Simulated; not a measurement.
# AlGaN2: Sb on a Ga site, part 2 of 3

What does Sb on a Ga site do to the electrons of AlGaN2? The defect is relaxed in a supercell and its densities are compared with the perfect crystal's.

DFT PBE, scalar-relativistic, plane waves, PAW. The steps go on from the part before.

## 4. The neutral defect

input.yaml

```yaml
crystal:
  lattice:
    - [-4.717924, 2.723895, 5.096894]
    - [4.717924, -2.723895, 5.096894]
    - [4.717924, 8.171684, -5.096893]
  atoms:
    - { symbol: Al, position: [0.5132773537, 0.5121136036, -0.0014817351] }
    - { symbol: Al, position: [0.9879853402, 0.9849702559, -0.0032221243] }
    - { symbol: Al, position: [0.8201012147, 0.3229134895, 0.1664339767] }
    - { symbol: Al, position: [0.3446763368, 0.8494486813, 0.1664263313] }
    - { symbol: Al, position: [0.1576523556, 0.154705059, 0.3360208446] }
    - { symbol: Al, position: [0.6812850132, 0.6800757871, 0.3343671999] }
    - { symbol: Al, position: [0.5008467988, 1.0009637025, 0.5014095207] }
    - { symbol: Al, position: [1.0015492662, 0.4989496313, 0.4989586827] }
    - { symbol: Al, position: [0.8342560068, 0.8328538481, 0.6665317992] }
    - { symbol: Al, position: [0.3341362262, 0.3327312931, 0.6662958075] }
    - { symbol: Al, position: [0.1658420669, 0.6659456114, 0.8314504274] }
    - { symbol: Al, position: [0.6689986994, 0.1663708929, 0.833895817] }
    - { symbol: Sb, position: [0.2464967278, 0.41262784, 0.1665192298], spin: 0.2 }
    - { symbol: Ga, position: [0.7641085354, 0.9309038031, 0.1664077558] }
    - { symbol: Ga, position: [0.5834207119, 0.2521406509, 0.338880003] }
    - { symbol: Ga, position: [0.0846455168, 0.7463283757, 0.3346899907] }
    - { symbol: Ga, position: [0.9153416295, 0.0838641769, 0.5048537406] }
    - { symbol: Ga, position: [0.4185959605, 0.5826866191, 0.5019639268] }
    - { symbol: Ga, position: [0.249157837, 0.9146733614, 0.6654589749] }
    - { symbol: Ga, position: [0.7501303494, 0.4156614002, 0.6674141618] }
    - { symbol: Ga, position: [0.5768872032, 0.7454001373, 0.8280405818] }
    - { symbol: Ga, position: [0.0830260979, 0.2471308092, 0.8309281706] }
    - { symbol: Ga, position: [0.9163369965, 0.5779681455, -0.0018207419] }
    - { symbol: Ga, position: [0.4109554427, 0.0796837424, -0.0060066673] }
    - { symbol: "N", position: [-0.0011536292, 0.1633433812, 0.1663651873], spin: 0.2 }
    - { symbol: "N", position: [0.5617184133, 0.7294123259, 0.1664320854] }
    - { symbol: "N", position: [0.3898102795, 0.0618751823, 0.3372401114] }
    - { symbol: "N", position: [0.8933449212, 0.5518665674, 0.3311065492] }
    - { symbol: "N", position: [0.7237533568, 0.893509863, 0.5031992752] }
    - { symbol: "N", position: [0.2240280806, 0.387618524, 0.4984858808] }
    - { symbol: "N", position: [0.0561532039, 0.7221803573, 0.6648171307] }
    - { symbol: "N", position: [0.5577677916, 0.2238032517, 0.6680514546] }
    - { symbol: "N", position: [0.3869329342, 0.5566789653, 0.8296634495] }
    - { symbol: "N", position: [0.891924915, 0.0555054229, 0.8343403606] }
    - { symbol: "N", position: [0.728577336, 0.3871352578, 0.0017493842] }
    - { symbol: "N", position: [0.2189966544, 0.8910343892, -0.0043862407] }
    - { symbol: "N", position: [0.3280354767, 0.3196556695, -0.010842067], spin: 0.2 }
    - { symbol: "N", position: [0.8020990056, 0.7956420272, -0.0090760769] }
    - { symbol: "N", position: [0.6276415803, 0.1456035327, 0.1664338936] }
    - { symbol: "N", position: [0.1524586398, 0.6734282991, 0.166418512], spin: 0.2 }
    - { symbol: "N", position: [0.9776223742, 0.9712526843, 0.3419157042] }
    - { symbol: "N", position: [0.5055206957, 0.4970369676, 0.343803012], spin: 0.2 }
    - { symbol: "N", position: [0.317045115, 0.8129613814, 0.5003179053] }
    - { symbol: "N", position: [0.8176757532, 0.3154211723, 0.5016971364] }
    - { symbol: "N", position: [0.6499281279, 0.6467612898, 0.6660940582] }
    - { symbol: "N", position: [0.1502971382, 0.1471115638, 0.6668138102] }
    - { symbol: "N", position: [0.9831419486, 0.4790463157, 0.8325635178] }
    - { symbol: "N", position: [0.4823976432, 0.9801301909, 0.831184701] }
magnetization:
  spin_polarized: true
basis:
  ecutwfc: 420
  fft_grid_basis: typed
kpoints:
  mp_grid: { grid: [2, 2, 2] }
hamiltonian:
  xc: pbe
  pseudopotentials: { kind: paw }
scf:
  occupations: { method: gaussian, width: 0.05 }
output:
  forces: true
  stress: false
  eigenvalues: true
  bader: true
  write_density: true
  volumetric_format: npy
  populations: true
```

Started as:

```bash
$ dft run input.yaml --threads 4 --pin off --max-ram 10240MiB --backend cpu --events-out ev --progress --plain --runs-dir out
```

What it wrote:

```text
Warning: RAYON_NUM_THREADS=4 ignored (pool sized by the plan → 4); use --threads N
Engine: dft, aarch64-unknown-linux-gnu
Pseudopotentials: kind: paw
Pseudopotential: Al, paw, valence charge 3, recommended cutoff 420 eV (normal), Al.paw
Pseudopotential: Sb, paw, valence charge 15, recommended cutoff 420 eV (normal), Sb.paw
Pseudopotential: Ga, paw, valence charge 13, recommended cutoff 420 eV (normal), Ga.paw
Pseudopotential: N, paw, valence charge 5, recommended cutoff 420 eV (normal), N.paw
Functional definition: PBE
  parameter kappa = 0.804
  parameter beta = 0.06672455060314922
  exchange = pbe_x(kappa = kappa, mu = beta*pi^2/3)
  correlation = pbe_c(beta = beta)
Crystal: 48 atoms, lattice volume = 524.007 Å³
Basis set: ecut = 420 eV, 10241 PW (Γ), exchange–correlation on 100×100×144 points (8 copies of the dense FFT grid, shifted against one another)
Bands: 206, of which v1, the nominal top of the filled ones, is band 157 counted from 1 (156 counted from 0)
Symmetry: 1 space group operations
Space group: P1 (ITA 1), of the structure as read, at distance tolerance 8.1e-5 Å
Magnetic group: BNS 1.1 (UNI 1), of the structure as read, at distance tolerance 8.1e-5 Å
k-points: 8
Non-local potential: Al, projectors of the file, l = 0: 2, l = 1: 2, l = 2: 1
Non-local potential: Sb, projectors of the file, l = 0: 2, l = 1: 2, l = 2: 2, l = 3: 2
Non-local potential: Ga, projectors of the file, l = 0: 2, l = 1: 2, l = 2: 3, l = 3: 1
Non-local potential: N, projectors of the file, l = 0: 2, l = 1: 2, l = 2: 1
PAW form: soft (Blöchl's): semilocal exchange-correlation on the pseudo side does not see the compensation charge
PAW one-centre angular grid: Al, 110 points (default); XC on 64 Gauss nodes
PAW one-centre angular grid: Sb, 590 points (default); XC on 64 Gauss nodes
PAW one-centre angular grid: Ga, 590 points (default); XC on 64 Gauss nodes
PAW one-centre angular grid: N, 110 points (default); XC on 64 Gauss nodes
Initial density: superposition of atomic densities (chi_scale 0.1, normalization cell, long waves kept (reshape's long-wave potential 0.31 eV rms))
Starting moments: Σ|m| = 1 μB on 5 of 48 sites
Initial wavefunctions: pseudopotential atomic-orbital guess
Functional: x = pbe(κ = 0.804, μ = 0.2195149727645171), c = pbe(β = 0.06672455060314922)
SCF iter   1: F=—  HF=-63829.563444 eV  |F-HF|=—  |Δ(HF+E_count)|=         —  Δρ=6.45e-2 (↑6.26e-2 ↓6.45e-2)  dr2=9.42e1  dr2_m=9.43e-2  M=0.000 μB ∫|m|=0.223 μB  β_m=0.30  ethr=3.10e-3  ⟨swp⟩=6.0  Hψ=13800  notcnv=0  defer=188
preconditioner: auto → Resta (q_TF=auto, 2.505 Å⁻¹)  ε∞=3.9  [insulator: Δε(μ)=0.768 eV  Ē_g=16.905 eV  σ=0.050 eV  W_gap=1.00  n_scr=134 (ndim 8)  ℏωp=28.7 eV  f_vac=0.000  D(μ)=0.00/eV (n_scr^D=0)  ε∞_Penn≈3.9]
spin=Collinear: Resta preconditioning applied to the charge; magnetization (m = ρ↑ − ρ↓) channel mixes plain (no charge-response kernel on spin).
SCF iter   2: F=—  HF=-63809.075144 eV  |F-HF|=—  |Δ(HF+E_count)|=    2.05e1  Δρ=3.42e-2 (↑3.32e-2 ↓3.42e-2)  dr2=2.61e1  dr2_m=5.00e-2  M=0.000 μB ∫|m|=0.175 μB  β_m=0.30  ethr=3.10e-3  ⟨swp⟩=2.5  Hψ=6319  notcnv=0  defer=682
SCF iter   3: F=—  HF=-63802.366595 eV  |F-HF|=—  |Δ(HF+E_count)|=    6.71e0  Δρ=1.63e-2 (↑1.63e-2 ↓1.60e-2)  dr2=3.05e0  dr2_m=2.70e-2  M=0.000 μB ∫|m|=0.158 μB  β_m=0.30  ethr=3.10e-3  ⟨swp⟩=3.5  Hψ=5621  notcnv=0  defer=687
[... 5 lines left out ...]
spin-set hold released at iteration 7 (site moments contracting): the magnetisation degrees of freedom join the quasi-Newton model from the next iteration; the mixer history was flushed
[... 4 lines left out ...]
SCF iter  12: F=—  HF=-63801.850435 eV  |F-HF|=—  |Δ(HF+E_count)|=   1.86e-7  Δρ=2.52e-6 (↑2.49e-6 ↓2.52e-6)  dr2=1.33e-7  dr2_m=5.22e-9  M=0.000 μB ∫|m|=0.000 μB  β_m=0.78  ethr=3.80e-10  ⟨swp⟩=2.0  Hψ=4961  notcnv=0  defer=690
SCF iter  13: F=—  HF=-63801.850435 eV  |F-HF|=—  |Δ(HF+E_count)|=   7.34e-8  Δρ=1.24e-6 (↑9.55e-7 ↓1.24e-6)  dr2=2.00e-8  dr2_m=9.20e-10  M=0.000 μB ∫|m|=0.000 μB  β_m=0.89  ethr=3.18e-11  ⟨swp⟩=14.1  Hψ=17058  notcnv=0
SCF iter  14: F=-63801.850435 eV  HF=-63801.850435 eV  |F-HF|=9.95e-9  |Δ(HF+E_count)|=   1.16e-8  Δρ=8.17e-7 (↑8.17e-7 ↓6.60e-7)  dr2=1.13e-8  dr2_m=1.09e-10  M=0.000 μB ∫|m|=0.000 μB  ethr=6.38e-12  ⟨swp⟩=3.0  Hψ=8136  notcnv=0
SCF 1 converged in 14 iterations: F = -63801.850435 eV  dr2 = 1.13e-8
WARN: the starting moments were not kept: the SCF closed with an absolute magnetisation of 1.6e-5 μB, where they sum to 1 μB in size (5 sites). That is at most 0.1 of that sum. Measured as dr2_m measures the in/out step, that magnetisation stands 2.4e-11 eV from none, at or under the dr2_threshold of 1.0e-7 eV: it is no larger than a step whose dr2_m would equal this threshold. The system may hold no moment; this SCF shows only that its start led to no more than that. To try another start: raise the starting moments (crystal.atoms[].spin, magnetization.per_species, magnetization.initial_magnetization, or on a non-collinear deck that types none of these the spinor_matrix: blocks that start its atoms; where the total moment is fixed, keep their sum and leave initial_magnetization as it is; typed ones take the place of any that the run laid by itself, positive ones on a crystal's lanthanoids without a Hubbard term where scf.initial_density.shell_occupations: [] is typed) or, if the notice of its spin-set hold's release reads "site moments contracting" or "site moments show no strong build", lengthen the hold (scf.mixing.spin_hold: { on: { confirm: 4 } }). Each may lead to a state that holds a moment. A second SCF, from the converged charge density, with the starting moments and any scf.initial_density.shell_occupations laid on it anew, would have followed, and was not run: the deck does not ask for one (magnetization.retry_lost_moments is false, the default). To let it run, set magnetization.retry_lost_moments: true and run the deck again, where that key's refused combinations let it; where memory then withholds it, that run's warning says so.
SCF converged after 14 iterations
Magnetization: 0.0000 μB (157.0000 up, 157.0000 down)
Absolute magnetization: 0.0000 μB (∫|ρ↑−ρ↓|, with the PAW one-centre terms)
Spin contamination: 0.0000 ħ² per cell (⟨S²⟩ above its minimum at these occupations)
Per-site moments (μB) at R_I (Å): [(4.9306425118914537e-8, 0.7754483625072129), (6.182723676926602e-8, 0.7609985513281339), (6.619283617905288e-8, 0.7613423891360501), (4.829742134262978e-8, 0.7750478005818486), (6.201545063021677e-8, 0.7611359584972348), (4.911731982353422e-8, 0.7752538940789542), (7.954092483527247e-10, 0.7794799659703503), (-1.4228640789761652e-9, 0.7782820643549743), (-2.1316060821219943e-9, 0.777889040428295), (-2.158340818431365e-9, 0.7778776163854717), (9.576659748867354e-10, 0.7794806270011767), (-1.341616932620787e-9, 0.778260084020087), (1.8191080256510575e-7, 0.8672167072947712), (2.04772610476145e-8, 0.8032163762288944), (4.0644170362432995e-8, 0.7867089290156813), (3.920799349336016e-8, 0.7819129048748301), (3.4245141276005176e-9, 0.7827698468633703), (4.3036524196480724e-8, 0.7909302865315592), (3.4809029249007982e-9, 0.7947248809684471), (3.403200723010379e-9, 0.7947271518821861), (3.4725685803564694e-9, 0.7826616302217286), (4.2762455148770715e-8, 0.7909812996975255), (3.917554690553354e-8, 0.7818506563395219), (4.035283200175428e-8, 0.7867206381057122), (-2.4322829675071908e-6, 0.7609985513281339), (-4.926929114848456e-9, 0.783226726258782), (5.5920675563636635e-8, 0.7842919024885467), (5.435100495781566e-8, 0.783546844316148), (3.436755310383019e-8, 0.7799357753233596), (1.2751243351344681e-8, 0.7859965354649102), (-3.340892720160897e-8, 0.7841999731206141), (-3.320767794372558e-8, 0.7841836657268549), (3.409962602997568e-8, 0.7798961684109471), (1.1008901893522484e-8, 0.7859544711892414), (5.4694586752876806e-8, 0.7835706528275935), (5.449163396046327e-8, 0.7842802822900307), (-1.586624026869465e-6, 0.7754483625072129), (7.459955937897813e-8, 0.7769418530359636), (5.8416715808822005e-8, 0.778173913952121), (-1.6526197805856484e-6, 0.7750478005818486), (7.70355123003428e-8, 0.7769809935191798), (-1.612347571982572e-6, 0.7752538940789542), (2.5543155102188992e-8, 0.7794799659703503), (4.931360904735702e-8, 0.7782820643549743), (5.597745585081421e-8, 0.777889040428295), (5.5476996579806467e-8, 0.7778776163854717), (2.6377519475944665e-8, 0.7794806270011767), (4.966612874278847e-8, 0.778260084020087)]
Free energy (F): -63801.850435 eV
Harris-Foulkes:  -63801.850435 eV  (|F-HF|=9.95e-9)
Internal energy: -63801.850435 eV  (E = F + TS)
E sigma→0 (E₀):  -63801.850435 eV
Fermi energy:    11.490817 eV
--- Per-component energies (eV) ---
  E_band       = -19.589666
  E_kinetic    = 4990.701879
  E_local      = -30104.577874  (includes V_loc(G=0)·N_el)
  E_nonlocal   = 6296.947324
  E_hartree    = 13677.857409
  E_xc         = -2844.943207
  E_vxc        = -2953.927376  (∫ρ·V_xc dr)
  E_paw        = -35169.566042  (= ΣΔE_a)
  E_vpaw       = -5604.454406  (= ΣTr[D̂ρ^β])
  E_aug_tail   = 0.001650  (compensation charges beyond the density's cutoff)
  E_ewald      = -20648.271574
  E_smearing   = -0.000000  (= −TS)
  E_closure    = -0.000000  (closes the sum)
  Σ components = -63801.850435   (vs F -63801.850435, Δ=0.00e0)
--- Forces (eV/Å), atoms counted from 1 ---
  atom   1  Al     0.00279712     0.00365969    -0.01063079
  atom   2  Al     0.01334539     0.00486026     0.00969301
  atom   3  Al    -0.01490247     0.00731762     0.00202041
  atom   4  Al    -0.00661478     0.00401439     0.00434617
  atom   5  Al     0.00151889    -0.01481559     0.00469915
  atom   6  Al    -0.00134234    -0.00626925    -0.00800310
  atom   7  Al    -0.00106912    -0.00200607     0.00004402
  atom   8  Al    -0.00535994    -0.00248921     0.00620059
  atom   9  Al     0.00414021     0.00178480     0.00122057
  atom  10  Al     0.00196496    -0.00256131     0.00157032
  atom  11  Al     0.00194556     0.00205630     0.00005256
  atom  12  Al     0.00092727     0.00506715     0.00678823
  atom  13  Sb    -0.00683697     0.00372073    -0.01489959
  atom  14  Ga     0.00701329    -0.00154593     0.01067596
  atom  15  Ga    -0.00546149    -0.00469626     0.00224279
  atom  16  Ga     0.00253085    -0.00019086     0.00054995
  atom  17  Ga    -0.00592463     0.00120571     0.00048276
  atom  18  Ga     0.00003998    -0.00405355    -0.00362980
  atom  19  Ga    -0.00145924    -0.00382028     0.00100550
  atom  20  Ga     0.00219229     0.00369113     0.00101502
  atom  21  Ga    -0.00490390     0.00045238     0.00018213
  atom  22  Ga     0.00192158     0.00129735    -0.00275152
  atom  23  Ga     0.00099361    -0.00231208     0.00225989
  atom  24  Ga     0.00292199     0.00750232     0.00143886
  atom  25  N      0.00267706     0.00077900    -0.00463151
  atom  26  N      0.00223544    -0.00063394    -0.00851176
  atom  27  N     -0.00025122     0.00828082     0.00089753
  atom  28  N      0.00503599     0.00158667     0.00156294
  atom  29  N      0.00403952     0.00003874     0.00312349
  atom  30  N      0.00447661     0.01008011     0.00505475
  atom  31  N     -0.00166760    -0.00027014    -0.00187239
  atom  32  N     -0.00127097     0.00117138    -0.00182809
  atom  33  N      0.00109254    -0.00349080     0.00454441
  atom  34  N     -0.00556299    -0.00663344     0.00514761
  atom  35  N      0.00043236    -0.00560881     0.00238710
  atom  36  N     -0.00716969    -0.00529790     0.00027129
  atom  37  N     -0.00452270    -0.00245861     0.00110704
  atom  38  N     -0.00364439     0.00238308    -0.00051731
  atom  39  N      0.00791820    -0.00434689    -0.01152238
  atom  40  N      0.00841970    -0.00469670    -0.00996891
  atom  41  N     -0.00432747     0.00469585    -0.00290986
  atom  42  N     -0.00067717     0.00643086    -0.00135285
  atom  43  N     -0.00141305    -0.00041102     0.00087776
  atom  44  N      0.00042830    -0.00386310    -0.00085877
  atom  45  N     -0.00124052    -0.00231586     0.00128570
  atom  46  N      0.00119495     0.00124653     0.00143517
  atom  47  N     -0.00028526     0.00008643     0.00064985
  atom  48  N      0.00369391     0.00138267    -0.00094214
  max |Σ_I F_I| component: 1.03e-5 eV/Å
--- Band table (eV; the first three rows and the last of 16) ---
[... 4 lines left out ...]
--- Löwdin populations: 48 sites ---
  site symbol       q [e]    m [muB]
     0     Al      1.9026     0.0000
     1     Al      1.9128     0.0000
     2     Al      1.9117     0.0000
     3     Al      1.9043     0.0000
     4     Al      1.9131     0.0000
     5     Al      1.9026     0.0000
     6     Al      1.8824     0.0000
     7     Al      1.8850     0.0000
     8     Al      1.8834     0.0000
     9     Al      1.8834     0.0000
    10     Al      1.8824     0.0000
    11     Al      1.8849     0.0000
    12     Sb     13.6565     0.0000
    13     Ga     12.2299     0.0000
    14     Ga     12.2690     0.0000
    15     Ga     12.2733     0.0000
    16     Ga     12.2492     0.0000
    17     Ga     12.2670     0.0000
    18     Ga     12.2409     0.0000
    19     Ga     12.2409     0.0000
    20     Ga     12.2492     0.0000
    21     Ga     12.2669     0.0000
    22     Ga     12.2732     0.0000
    23     Ga     12.2689     0.0000
    24      N      6.0378    -0.0000
    25      N      5.9730    -0.0000
    26      N      5.9543     0.0000
    27      N      5.9541     0.0000
    28      N      5.9620     0.0000
    29      N      5.9473     0.0000
    30      N      5.9535    -0.0000
    31      N      5.9535    -0.0000
    32      N      5.9619     0.0000
    33      N      5.9474     0.0000
    34      N      5.9541     0.0000
    35      N      5.9544     0.0000
    36      N      5.8484    -0.0000
    37      N      5.8293     0.0000
    38      N      5.8308     0.0000
    39      N      5.8461    -0.0000
    40      N      5.8292     0.0000
    41      N      5.8486    -0.0000
    42      N      5.8202     0.0000
    43      N      5.8181     0.0000
    44      N      5.8195     0.0000
    45      N      5.8196     0.0000
    46      N      5.8202     0.0000
    47      N      5.8181     0.0000
  spilling = 0.004029 (of n_electrons = 314.000000)
--- Bader charges: 48 sites ---
  site symbol  charge [e]  shift [e]    m [muB]
     0     Al      2.4356     0.0013     0.0000
     1     Al      2.4333     0.0014     0.0000
     2     Al      2.4343     0.0014     0.0000
     3     Al      2.4355     0.0012     0.0000
     4     Al      2.4332     0.0014     0.0000
     5     Al      2.4356     0.0013     0.0000
     6     Al      2.4338     0.0012     0.0000
     7     Al      2.4331     0.0012     0.0000
     8     Al      2.4335     0.0012     0.0000
     9     Al      2.4335     0.0012     0.0000
    10     Al      2.4338     0.0012     0.0000
    11     Al      2.4332     0.0012     0.0000
    12     Sb      1.4772     0.0044     0.0000
    13     Ga      1.5910     0.0106     0.0000
    14     Ga      1.5647     0.0129     0.0000
    15     Ga      1.5620     0.0131     0.0000
    16     Ga      1.5690     0.0139     0.0000
    17     Ga      1.5598     0.0127     0.0000
    18     Ga      1.5643     0.0130     0.0000
    19     Ga      1.5643     0.0130     0.0000
    20     Ga      1.5690     0.0139     0.0000
    21     Ga      1.5599     0.0127     0.0000
    22     Ga      1.5621     0.0131     0.0000
    23     Ga      1.5648     0.0129     0.0000
    24      N     -2.2652     0.0016     0.0000
    25      N     -2.2419     0.0007     0.0000
    26      N     -2.2066     0.0021     0.0000
    27      N     -2.2060     0.0021     0.0000
    28      N     -2.2140     0.0022     0.0000
    29      N     -2.2011     0.0021     0.0000
    30      N     -2.2085     0.0021     0.0000
    31      N     -2.2085     0.0021     0.0000
    32      N     -2.2140     0.0022     0.0000
    33      N     -2.2011     0.0021     0.0000
    34      N     -2.2059     0.0021     0.0000
    35      N     -2.2066     0.0021     0.0000
    36      N     -1.7426     0.0072     0.0000
    37      N     -1.7973     0.0102     0.0000
    38      N     -1.7981     0.0095     0.0000
    39      N     -1.7407     0.0069     0.0000
    40      N     -1.7972     0.0102     0.0000
    41      N     -1.7428     0.0072     0.0000
    42      N     -1.7867     0.0099     0.0000
    43      N     -1.7855     0.0099     0.0000
    44      N     -1.7869     0.0099     0.0000
    45      N     -1.7869     0.0099     0.0000
    46      N     -1.7867     0.0099     0.0000
    47      N     -1.7856     0.0099     0.0000
  estimated error of the sums over rays = 5.7e-4 e
```

Wall time 5.9 min (4 threads of Arm Neoverse N1, shared host); peak memory 3 GiB.

Density of the defect cell less that of the perfect one in a lattice plane of the grid's cell (edges 7.46 and 7.46 Å, at 0.166 of the third edge), which holds Al and Sb and Ga and N.

Ten even steps from ' ' (-14.84 e/Å³) to '@' (13.81 e/Å³):
```
++++++++++++++++++++++++++++++++++==##@@**++++++
++++++++++++++++++++++++++++++++==....**++++++++
++++++++++++++++++++++++++++++++++====++++++++++
++++++++++++++++++++++++++++++++++++++++++++++++
++++++++++++++++++++++++++++++++++++++++++++++++
++++++++++++++++++++++++++++++++++++++++++++++++
++++++++++++++++++++++++++++++++++++++++++++++++
++++======++++++++++++++++++++++++++++++++++++++
++++++++++++++++++++++++++++++++++++++++++++++++
++++++++++++++++++++++++++++++++++++++++++++++++
++++++++++==::==++++++++++++++++++++++++++++++++
++++++++++--  ==++++++++++++++++++++++++++++++++
++++++++++++++++++++++++++++++++++++++++++++++++
========++++++++++++++++++++++++++++++++++++++++
========++++++++++++++++++++++++++++++++++++++++
++======++++++++++++++++++++++++++==++++++++++++
**++++++++++++++++++++++++++++++++==++++++++++**
++++++++++++++++++++++++++++++++++==++++++++++++
++++++++++++++++++++++++++++++++++++++++++++++++
++++++++++++++++++++++++++++++++++++++++++++++++
```
Columns run along the first of these edges and rows up along the second, over one cell in 24 and 20 even steps from the bottom left corner. Atoms in the plane (fractional): Al at (0.82, 0.32), Al at (0.34, 0.85), Sb at (0.25, 0.41), Ga at (0.76, 0.93), N at (1.00, 0.16), N at (0.56, 0.73), N at (0.63, 0.15), N at (0.15, 0.67).

(Part 2 of 3 ends here.)
